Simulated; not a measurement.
# NiN2: the cost of one run

Program: an electronic-structure code. Level of theory: DFT PBE, scalar-relativistic, plane waves, PAW. These are calculated values, not measurements.

4 further runs of the same task are left out: 2 for a broken database entry, 2 set aside as unsound or not needed.

**1. The system as given**

It takes space group I4/mmm (No. 139, tetragonal). Conventional cell: a = 3.844 Å, b = 3.844 Å, c = 6.289 Å, α = 90.00°, β = 90.00°, γ = 90.00°. Around Sr (site symmetry 4/mmm) lie 10 N at 2.52 to 2.79 Å. N (site symmetry 4mm) has 1 N at 1.25 Å as nearest neighbours.

Structure file:

```cif
data_structure
_symmetry_space_group_name_H-M 'I4/mmm'
_symmetry_Int_Tables_number 139
_cell_length_a 3.8440
_cell_length_b 3.8440
_cell_length_c 6.2891
_cell_angle_alpha 90.000
_cell_angle_beta 90.000
_cell_angle_gamma 90.000
_cell_volume 92.93
loop_
_atom_site_label
_atom_site_type_symbol
_atom_site_symmetry_multiplicity
_atom_site_Wyckoff_symbol
_atom_site_fract_x
_atom_site_fract_y
_atom_site_fract_z
_atom_site_occupancy
Sr1 Sr 2 a 0.00000 0.00000 0.00000 1
N1 N 4 e 0.00000 0.00000 0.40063 1
```

This cell was relaxed beforehand with the same method: volume 15.49 Å³/atom, gap on the mesh none (metal).

**2. Sr → Ni: the starting cell**

NiN2 starts from the relaxed positions of SrN2, with all lengths scaled by 0.860, a guess from tabulated radii. Atoms that may carry a moment start with parallel spins.

**3. Quick check of gap, pressure and forces (NiN2)**

Contents of input.yaml:

```yaml
crystal:
  lattice:
    - [-1.65211075, 1.65211075, 2.7030080559]
    - [1.65211075, -1.65211075, 2.7030080559]
    - [1.65211075, 1.65211075, -2.7030080559]
  atoms:
    - { symbol: Ni, position: [0.0, 0.0, 0.0], spin: 2.0 }
    - { symbol: "N", position: [0.4006304862, 0.4006304862, 0.0] }
    - { symbol: "N", position: [0.5993695138, 0.5993695138, 0.0] }
basis:
  ecutwfc: 420
kpoints:
  mp_grid: { grid: [8, 8, 8] }
hamiltonian:
  xc: pbe
scf:
  occupations: { method: gaussian, width: 0.1 }
  lower_state_search: "off"
output:
  forces: true
  stress: true
  eigenvalues: true
  populations: true
magnetization:
  spin_polarized: true
```

What time and memory should one allow on 1 thread of an x86-64 CPU, shared host?

About 7.9 s, with a peak of 0.36 GiB.
